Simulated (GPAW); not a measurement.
Here is a GPAW 26.7.0 calculation.

File run.py:

```python
import numpy as np
from ase import Atoms
from ase.dft.bandgap import bandgap
from ase.io import write
from gpaw import GPAW, PW
from gpaw.response.df import DielectricFunction

atoms = Atoms(['Rh', 'Li'],
              cell=[[2.6523004602, 0.0, 0.0],
                    [-1.3261502301, 2.296959577, 0.0],
                    [0.0, 0.0, 4.32660441]],
              scaled_positions=[[0.6666666667, 0.3333333333, 0.0],
                                [0.0, 0.0, 0.5]],
              pbc=True)

calc = GPAW(mode=PW(650),
            xc='LDA',
            kpts={'size': (9, 9, 5), 'gamma': True},
            occupations={'name': 'fermi-dirac', 'width': 0.05},
            setups={'Rh': '9'},
            nbands=-10,
            convergence={'density': 1e-06},
            maxiter=150,
            txt='gpaw.txt')
atoms.calc = calc
energy = atoms.get_potential_energy()
calc.write('gs.gpw')
write('result.traj', atoms)
print(f'Energy: {energy:.6f} eV')
print('Fermi level:', round(calc.get_fermi_level(), 4), 'eV')
print(f'Gap: {bandgap(calc)[0]:.4f} eV, direct: {bandgap(calc, direct=True)[0]:.4f} eV')

dense = calc.fixed_density(kpts={'size': (22, 22, 12), 'gamma': True},
                           nbands=43, convergence={'bands': 37},
                           update_fermi_level=True, txt='dense.txt')
dense.write('dense.gpw', mode='all')

df = DielectricFunction('dense.gpw', frequencies={'type': 'nonlinear', 'domega0': 0.1, 'omega2': 10},
                        eta=0.1, ecut=40, nbands=37, txt='df.txt')
for i, q_c in enumerate([[0.0, 0.0, 0.1666666667], [0.0, 0.0, 0.25]]):
    eels0, eels = df.get_eels_spectrum(xc='RPA', q_c=q_c, filename=f'eels_{i}.csv')
    q = np.linalg.norm(2 * np.pi * np.array(q_c) @ atoms.cell.reciprocal())
    w = df.get_frequencies()
    print(f'|q| = {q:.4f} 1/A: loss peak at {w[eels[w < 45].argmax()]:.3f} eV (below 45 eV)')
```

Potentials or basis: the program's PAW data sets (release 1.2.1) made for this functional, other valence, pw.

Command:

```bash
$ OMP_NUM_THREADS=1 python run.py
```

(1) Estimate the band gap on the k mesh.

Answers

(1) none (metal or under the smearing width).

Caveat: the highest transitions drop out of the frequency grid.

Time and hardware: the GPAW run behind this (2 atoms in its input) needed 5.3 min of wall time on one thread of Arm Neoverse V2. The host was shared with other jobs.
